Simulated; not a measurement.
**Ta3Ru: a sublattice displacement scan and further scans**

The task, for Ta3Ru: map the energy as every Ru atom is pushed off its site and see how energy and stress answer to the strain pattern (0, 0, 1, 0, 0, 0).

Method: DFT r2SCAN, scalar-relativistic, plane waves, PAW.

1 further run of the same task is left out (set aside as unsound or not needed).

**1. The structure to begin with**

The structure is cubic, space group Fm-3m (No. 225). Conventional cell: a = 6.429 Å, b = 6.429 Å, c = 6.429 Å, α = 90.00°, β = 90.00°, γ = 90.00°. Around Ta (site symmetry -43m) lie 4 Ta at 2.78 Å and 4 Ru at 2.78 Å. Ta (site symmetry m-3m) is surrounded by 8 Ta at 2.78 Å. Around Ru (site symmetry m-3m) lie 8 Ta at 2.78 Å.

Structure file:

```
Ta Ru
1.0
     0.00000    3.21452    3.21452
     3.21452    0.00000    3.21452
     3.21452    3.21452    0.00000
Ta Ru
3 1
Direct
  0.25000 0.25000 0.25000
  0.75000 0.75000 0.75000
  0.50000 0.50000 0.50000
  0.00000 0.00000 0.00000
```

It goes back to an entry of the Materials Project, which need not be the stable form.

This cell was relaxed beforehand with the same method: volume 16.61 Å³/atom, gap on the mesh none (metal).

**2. Zero of energy**

Reference values: F = -35724.6272 eV; pressure 0.12 GPa; largest force 0.000 eV/Å; gap on the mesh none (metal). It was computed beforehand with the settings of the runs below.

**3. The scan: a sublattice displacement scan**

Every Ru atom is moved by x along the Cartesian unit vector (0.707, 0.707, 0.000); the cell and all other atoms stay fixed. Forces below are components along that vector, summed over the moved atoms.

**4. At x = -0.200 Å**

File input.yaml:

```yaml
crystal:
  lattice:
    - [0.0, 3.2145212748, 3.2145212748]
    - [3.2145212748, 0.0, 3.2145212748]
    - [3.2145212748, 3.2145212748, 0.0]
  atoms:
    - { symbol: Ta, position: [0.25, 0.25, 0.25] }
    - { symbol: Ta, position: [0.75, 0.75, 0.75] }
    - { symbol: Ta, position: [0.5, 0.5, 0.5] }
    - { symbol: Ru, position: [0.0, 0.0, -0.0439945311] }
basis:
  ecutwfc: 500
kpoints:
  mp_grid: { grid: [14, 14, 14] }
hamiltonian:
  xc: r2scan
scf:
  occupations: { method: gaussian, width: 0.15 }
output:
  forces: true
  stress: true
  eigenvalues: true
```

Run with:

```sh
dft run input.yaml --threads 1 --pin off --max-ram 2560MiB --backend cpu --events-out ev --progress --plain --runs-dir out
```

The log of the run (excerpt; [...] marks lines left out):

```text
Warning: RAYON_NUM_THREADS=1 ignored (pool sized by the plan → 1); use --threads N
[...]
Pseudopotentials: kind: paw
Pseudopotential: Ta, paw, valence charge 13, recommended cutoff 500 eV (meta_gga), Ta.paw
Pseudopotential: Ru, paw, valence charge 16, recommended cutoff 500 eV (meta_gga), Ru.paw
Functional definition: r2SCAN
[...]
Crystal: 4 atoms, lattice volume = 66.432 Å³
Basis set: ecut = 500 eV, 1687 PW (Γ), exchange–correlation on 144×144×144 points (64 copies of the dense FFT grid, shifted against one another)
Bands: 33, of which v1, the nominal top of the filled ones, is band 28 counted from 1 (27 counted from 0)
Symmetry: 4 space group operations
Space group: Imm2 (ITA 44), of the structure as read, at distance tolerance 4.1e-5 Å
k-points: 428 of 2744 (time reversal used)
[...]
SCF iter   1: F=—  HF=-35724.350330 eV  |F-HF|=—  |Δ(HF+E_count)|=         —  Δρ=1.16e-2  dr2=8.68e-2  dr2_τ=8.29e-2  ethr=1.77e-3  ⟨swp⟩=4.8  Hψ=49667  notcnv=0
[...]
SCF iter   7: F=-35724.410138 eV  HF=-35724.410138 eV  |F-HF|=5.20e-8  |Δ(HF+E_count)|=   7.35e-8  Δρ=8.54e-6  dr2=7.35e-8  dr2_τ=1.89e-8  ethr=1.82e-10  ⟨swp⟩=6.9  Hψ=63158  notcnv=0
[...]
SCF converged after 7 iterations
Free energy (F): -35724.410138 eV
[...]
E sigma→0 (E₀):  -35724.397332 eV
Entropy (-TS):   -0.025613 eV (-6.403 meV/atom)
Fermi energy:    20.063293 eV
[...]
--- Forces (eV/Å), atoms counted from 1 ---
  atom   1  Ta    -0.47947258    -0.47947258     0.05010640
  atom   2  Ta    -0.47947258    -0.47947258    -0.05010640
  atom   3  Ta    -0.55025361    -0.55025361     0.00000000
  atom   4  Ru     1.50918524     1.50918524     0.00000000
[...]
--- Stress (GPa, compression-positive) ---
        2.227694      -0.449116      -0.000000
       -0.449116       2.227694       0.000000
        0.000000       0.000000       1.947367
  P = ⅓ Tr σ = 2.1343 GPa (21.343 kbar)
--- Band table (eV; the first three rows and the last of 428) ---
[...]
```

Wall time 4.5 min (1 thread of Intel Xeon at 2.50GHz (Skylake/Cascade Lake), shared host); peak memory 1.2 GiB.

**5. At x = 0.150 Å**

Edit input.yaml of step 4 so:

```diff
@@ -9,3 +9,3 @@
     - { symbol: Ta, position: [0.5, 0.5, 0.5] }
-    - { symbol: Ru, position: [0.0, 0.0, -0.0439945311] }
+    - { symbol: Ru, position: [0.0, 0.0, 0.0329958983] }
 basis:
```

Run with:

```sh
dft run input.yaml --threads 1 --pin off --max-ram 2560MiB --backend cpu --events-out ev --progress --plain --runs-dir out
```

The log of the run (excerpt; [...] marks lines left out):

```text
Warning: RAYON_NUM_THREADS=1 ignored (pool sized by the plan → 1); use --threads N
[...]
[... 4 set-up lines as earlier in the session ...]
[...]
Crystal: 4 atoms, lattice volume = 66.432 Å³
Basis set: ecut = 500 eV, 1687 PW (Γ), exchange–correlation on 144×144×144 points (64 copies of the dense FFT grid, shifted against one another)
Bands: 33, of which v1, the nominal top of the filled ones, is band 28 counted from 1 (27 counted from 0)
[... 2 set-up lines as earlier in the session ...]
k-points: 428 of 2744 (time reversal used)
[...]
SCF iter   1: F=—  HF=-35724.444175 eV  |F-HF|=—  |Δ(HF+E_count)|=         —  Δρ=1.12e-2  dr2=7.84e-2  dr2_τ=8.16e-2  ethr=1.77e-3  ⟨swp⟩=4.8  Hψ=49539  notcnv=0
[...]
SCF iter   7: F=-35724.504169 eV  HF=-35724.504169 eV  |F-HF|=2.66e-8  |Δ(HF+E_count)|=   1.51e-7  Δρ=8.23e-6  dr2=5.12e-8  dr2_τ=1.13e-8  ethr=1.82e-10  ⟨swp⟩=7.4  Hψ=63407  notcnv=0
[...]
SCF converged after 7 iterations
Free energy (F): -35724.504169 eV
[...]
E sigma→0 (E₀):  -35724.491349 eV
Entropy (-TS):   -0.025639 eV (-6.410 meV/atom)
Fermi energy:    20.053393 eV
[...]
--- Forces (eV/Å), atoms counted from 1 ---
  atom   1  Ta     0.36639545     0.36639545     0.02617191
  atom   2  Ta     0.36639545     0.36639545    -0.02617191
  atom   3  Ta     0.41599721     0.41599721     0.00000000
  atom   4  Ru    -1.14875274    -1.14875274     0.00000000
[...]
--- Stress (GPa, compression-positive) ---
        1.311515      -0.289285       0.000000
       -0.289285       1.311515       0.000000
       -0.000000       0.000000       1.138571
  P = ⅓ Tr σ = 1.2539 GPa (12.539 kbar)
--- Band table (eV; the first three rows and the last of 428) ---
[...]
```

Run time: 4.2 min. Hardware: 1 thread of Intel Xeon at 2.50GHz (Skylake/Cascade Lake), shared host; peak memory 1.2 GiB.

**6. Point x = -0.100 Å**

Edit input.yaml of step 5 so:

```diff
@@ -9,3 +9,3 @@
     - { symbol: Ta, position: [0.5, 0.5, 0.5] }
-    - { symbol: Ru, position: [0.0, 0.0, 0.0329958983] }
+    - { symbol: Ru, position: [0.0, 0.0, -0.0219972656] }
 basis:
@@ -22 +22,5 @@
   eigenvalues: true
+  write_density: true
+  write_potential: true
+  elf: true
+  volumetric_format: npy
```

Run with:

```sh
dft run input.yaml --threads 1 --pin off --max-ram 2560MiB --backend cpu --events-out ev --progress --plain --runs-dir out
```

The log of the run:

```text
Warning: RAYON_NUM_THREADS=1 ignored (pool sized by the plan → 1); use --threads N
Engine: dft, x86_64-unknown-linux-gnu
[... 4 set-up lines as earlier in the session ...]
  parameter k0 = 0.174
  parameter k1 = 0.065
  parameter a1 = 4.9479
  exchange = r2scan_x(k0 = k0, k1 = k1, a1 = a1)
  correlation = r2scan_c
Crystal: 4 atoms, lattice volume = 66.432 Å³
Basis set: ecut = 500 eV, 1687 PW (Γ), exchange–correlation on 144×144×144 points (64 copies of the dense FFT grid, shifted against one another)
Bands: 33, of which v1, the nominal top of the filled ones, is band 28 counted from 1 (27 counted from 0)
[... 2 set-up lines as earlier in the session ...]
k-points: 428 of 2744 (time reversal used)
Non-local potential: Ta, projectors of the file, l = 0: 3, l = 1: 2, l = 2: 2, l = 3: 1
Non-local potential: Ru, projectors of the file, l = 0: 3, l = 1: 2, l = 2: 2, l = 3: 1
PAW form: soft (Blöchl's): semilocal exchange-correlation on the pseudo side does not see the compensation charge
PAW frozen core: Ta, regenerated for the run's functional (the file was generated under x = pbe(κ = 0.804, μ = 0.2195149727645171), c = pbe(β = 0.06672455060314922))
PAW frozen core: Ru, regenerated for the run's functional (the file was generated under x = pbe(κ = 0.804, μ = 0.2195149727645171), c = pbe(β = 0.06672455060314922))
PAW one-centre angular grid: Ta, 590 points (default); XC on 160 Gauss nodes
PAW one-centre angular grid: Ru, 590 points (default); XC on 160 Gauss nodes
Initial density: superposition of atomic densities (neutral atoms: chi_scale 0, normalization atom), corrected by the library's trained network
Initial wavefunctions: pseudopotential atomic-orbital guess
Functional: x = r2scan, c = r2scan; τ floored in thin density (d = 2e-4 eV/Å³)
SCF iter   1: F=—  HF=-35724.512129 eV  |F-HF|=—  |Δ(HF+E_count)|=         —  Δρ=1.09e-2  dr2=7.24e-2  dr2_τ=8.05e-2  ethr=1.77e-3  ⟨swp⟩=4.8  Hψ=49470  notcnv=0
preconditioner: auto → Kerker (q_TF=auto, 2.644 Å⁻¹)  [metal: Δε(μ)=0.005 eV  Ē_g=4.737 eV  σ=0.150 eV  W_gap=0.02  n_scr=14 (ndim 8)  ℏωp=21.8 eV  f_vac=0.000  D(μ)=2.16/eV (n_scr^D=14)]
SCF iter   2: F=—  HF=-35724.573493 eV  |F-HF|=—  |Δ(HF+E_count)|=   6.14e-2  Δρ=6.21e-3  dr2=3.80e-2  dr2_τ=6.85e-3  ethr=1.32e-4  ⟨swp⟩=2.0  Hψ=26240  notcnv=0  defer=4
SCF iter   3: F=—  HF=-35724.570914 eV  |F-HF|=—  |Δ(HF+E_count)|=   2.58e-3  Δρ=3.62e-3  dr2=3.12e-3  dr2_τ=4.98e-4  ethr=6.91e-5  ⟨swp⟩=1.8  Hψ=14285  notcnv=0  defer=4
SCF iter   4: F=—  HF=-35724.572226 eV  |F-HF|=—  |Δ(HF+E_count)|=   1.31e-3  Δρ=4.86e-4  dr2=2.04e-4  dr2_τ=5.85e-5  ethr=5.68e-6  ⟨swp⟩=2.1  Hψ=22062  notcnv=0  defer=4
SCF iter   5: F=—  HF=-35724.572231 eV  |F-HF|=—  |Δ(HF+E_count)|=   5.15e-6  Δρ=1.36e-4  dr2=7.57e-6  dr2_τ=1.25e-6  ethr=3.71e-7  ⟨swp⟩=2.0  Hψ=21306  notcnv=0  defer=4
SCF iter   6: F=—  HF=-35724.572236 eV  |F-HF|=—  |Δ(HF+E_count)|=   4.89e-6  Δρ=4.79e-5  dr2=3.18e-6  dr2_τ=2.72e-7  ethr=1.38e-8  ⟨swp⟩=2.0  Hψ=18752  notcnv=0  defer=4
SCF iter   7: F=-35724.572236 eV  HF=-35724.572236 eV  |F-HF|=1.31e-8  |Δ(HF+E_count)|=   1.38e-7  Δρ=7.01e-6  dr2=3.23e-8  dr2_τ=8.88e-9  ethr=1.82e-10  ⟨swp⟩=11.9  Hψ=103721  notcnv=0
SCF 1 converged in 7 iterations: F = -35724.572236 eV  dr2 = 3.23e-8
SCF converged after 7 iterations
Free energy (F): -35724.572236 eV
Harris-Foulkes:  -35724.572236 eV  (|F-HF|=1.31e-8)
Internal energy: -35724.546915 eV  (E = F + TS)
E sigma→0 (E₀):  -35724.559575 eV
Entropy (-TS):   -0.025321 eV (-6.330 meV/atom)
Fermi energy:    20.046597 eV
--- Per-component energies (eV) ---
  E_band       = -420.672839
  E_kinetic    = 1616.126708
  E_local      = -3027.489213  (includes V_loc(G=0)·N_el)
  E_nonlocal   = 387.794675
  E_hartree    = 1037.486440
  E_xc         = -798.495058
  E_vxc        = -934.758510  (∫ρ·V_xc dr)
  E_paw        = -28748.095541  (= ΣΔE_a)
  E_vpaw       = -589.992731  (= ΣTr[D̂ρ^β])
  E_aug_tail   = 0.000333  (compensation charges beyond the density's cutoff)
  E_vtau       = 52.675260  (kinetic-family band-sum trace: ∫τ·v_τ [+ j·A + Jᵃ·Aᵃ] dr)
  E_ewald      = -6189.295461
  E_core_change = -2.579796  (= ΣΔE_core)
  E_smearing   = -0.025321  (= −TS)
  E_closure    = 0.000000  (closes the sum)
  Σ components = -35724.572236   (vs F -35724.572236, Δ=0.00e0)
--- Forces (eV/Å), atoms counted from 1 ---
  atom   1  Ta    -0.24784730    -0.24784730     0.01090500
  atom   2  Ta    -0.24784730    -0.24784730    -0.01090500
  atom   3  Ta    -0.27838028    -0.27838028     0.00000000
  atom   4  Ru     0.77405484     0.77405484     0.00000000
  max |Σ_I F_I| component: 2.00e-5 eV/Å
--- Stress (GPa, compression-positive) ---
        0.650485      -0.143140      -0.000000
       -0.143140       0.650485       0.000000
        0.000000       0.000000       0.570131
  P = ⅓ Tr σ = 0.6237 GPa (6.237 kbar)
--- Band table (eV; the first three rows and the last of 428) ---
  k-point 0: bands = ["-54.9150", "-49.2820", "-49.2314", "-48.4623", "-24.1197", "-24.1172", "-24.1127", "-15.2776", "-15.2770", "-15.2770", "-15.2264", "-15.2251", "-15.2249", "-14.2894", "-14.2867", "-14.2861", "11.4827", "15.0835", "15.0956", "17.1317", "17.1327", "17.1340", "18.1252", "18.1320", "18.1368", "19.8949", "19.9272", "19.9309", "21.1699", "21.2079", "25.0617", "25.0665", "25.4610"]
  k-point 1: bands = ["-54.9149", "-49.2810", "-49.2319", "-48.4629", "-24.1197", "-24.1172", "-24.1128", "-15.3144", "-15.2909", "-15.2901", "-15.2150", "-15.2138", "-15.1815", "-14.2932", "-14.2872", "-14.2842", "11.5745", "15.1408", "15.1528", "17.0044", "17.1132", "17.1159", "18.1244", "18.1369", "18.1516", "19.8767", "19.8920", "19.9685", "21.1803", "21.2156", "25.0052", "25.0155", "25.1461"]
  k-point 2: bands = ["-54.9148", "-49.2784", "-49.2333", "-48.4645", "-24.1198", "-24.1172", "-24.1131", "-15.3537", "-15.3158", "-15.3148", "-15.1955", "-15.1945", "-15.1280", "-14.3095", "-14.2808", "-14.2779", "11.8435", "15.3088", "15.3207", "16.7317", "17.0686", "17.0722", "18.0413", "18.1589", "18.1684", "19.7529", "19.7614", "20.1320", "21.2295", "21.2565", "23.9440", "24.7088", "24.7337"]
  k-point 427: bands = ["-54.9142", "-49.2569", "-49.2441", "-48.4780", "-24.1246", "-24.1180", "-24.1119", "-15.5544", "-15.5532", "-15.3353", "-15.0161", "-15.0160", "-14.9836", "-14.4985", "-14.1978", "-14.1945", "14.6271", "14.8155", "15.6642", "15.9299", "16.9109", "16.9377", "17.3312", "18.6443", "19.8343", "19.8690", "20.3504", "20.8771", "20.9255", "21.1041", "21.5378", "21.6889", "23.2175"]
```

Wall time 6 min (1 thread of Intel Xeon at 2.50GHz (Skylake/Cascade Lake), shared host); peak memory 1.2 GiB.

Axes a, b and c in the maps are those of this run's conventional cell (a, b, c = 4.546, 6.429, 4.546 Å).

Density in a lattice plane of the grid's cell (edges 6.43 and 4.55 Å, at 0.000 of the third edge), which holds Ta and Ru.

Values in e/Å³, 8 rows by 12 columns:
```
6.86 3.07 0.43 0.26 0.35 1.93 3.62 1.94 0.35 0.26 0.44 3.07
0.71 0.51 0.39 0.43 0.36 0.38 0.46 0.38 0.36 0.43 0.39 0.51
0.27 0.36 1.88 3.59 1.86 0.34 0.25 0.34 1.86 3.59 1.87 0.36
0.23 0.46 3.73 3.08 3.74 0.46 0.23 0.46 3.74 3.08 3.73 0.46
0.23 0.32 1.85 3.59 1.88 0.34 0.25 0.34 1.88 3.59 1.85 0.32
0.36 0.32 0.32 0.42 0.37 0.38 0.46 0.38 0.37 0.42 0.32 0.32
3.72 1.56 0.34 0.24 0.35 1.94 3.61 1.93 0.35 0.24 0.34 1.57
9.98 5.40 0.51 0.24 0.44 3.69 3.13 3.69 0.44 0.24 0.51 5.40
```
Columns run along the first of these edges and rows up along the second, over one cell in 12 and 8 even steps from the bottom left corner. Atoms in the plane (fractional): Ta at (0.75, 0.50), Ta at (0.25, 0.50), Ta at (0.50, 0.00), Ru at (0.00, 0.98).

ELF in the same plane.

Ten even steps from ' ' (0.02) to '@' (0.72):
```
++##%%++::==**--..++@@##++##@@++..--**==::==%%##
@@@@##==--++**++----##@@@@@@##----++**++--==##@@
++++======------==----========--==------======++
======------==------==========------==------====
**++----##@@@@@@##----++**++----**@@@@@@##----++
++--::++@@##++##@@++::--++--::++@@##++##@@++::--
==::::##@@--  --@@##::::==::::##@@--  --@@##::::
++--::++@@##++##@@++::--++--::++@@##++##@@++::--
**==::::##@@@@@@##----++**++----##@@@@@@##::::==
====--::::--==------====--====------==--::::--==
----------------==--========----==--------------
####++--==++**==----##@@@@@@##----==**++==--++##
%%@@%%==--==++--..++@@##++##@@++..--++==--==%%@@
::**%%++::==++::..**%%--  --%%**..::++==::++%%**
```
Columns run along the first of these edges and rows up along the second, over one cell in 24 and 14 even steps from the bottom left corner. Atoms in the plane (fractional): Ta at (0.75, 0.50), Ta at (0.25, 0.50), Ta at (0.50, 0.00), Ru at (0.00, 0.98).

Both are smooth fields of the valence electrons: close to the nuclei they are not physical.

Outside the cores ELF peaks at 0.52 between the atoms, 1.7 Å from Ru.

**7. The scan collected**

All points in order; energies are free energies above the reference cell:

```
 x (Å)  ΔE (meV/cell)  force on the moved atoms (eV/Å)  pressure (GPa)
-0.200          217.0                            2.134             2.1
-0.100           54.9                            1.095             0.6
 0.000            0.0                            0.000             0.1
 0.150          123.0                           -1.625             1.3
```

**8. Setting up a strain scan**

The cell is strained by ε times the Voigt pattern (0, 0, 1, 0, 0, 0) (xx, yy, zz, yz, xz, xy; engineering shear), with fractional coordinates fixed (clamped ions). The stress on the pattern is the sum of the stress components weighted by it, tension positive.

(Part 1 of 2 ends here.)
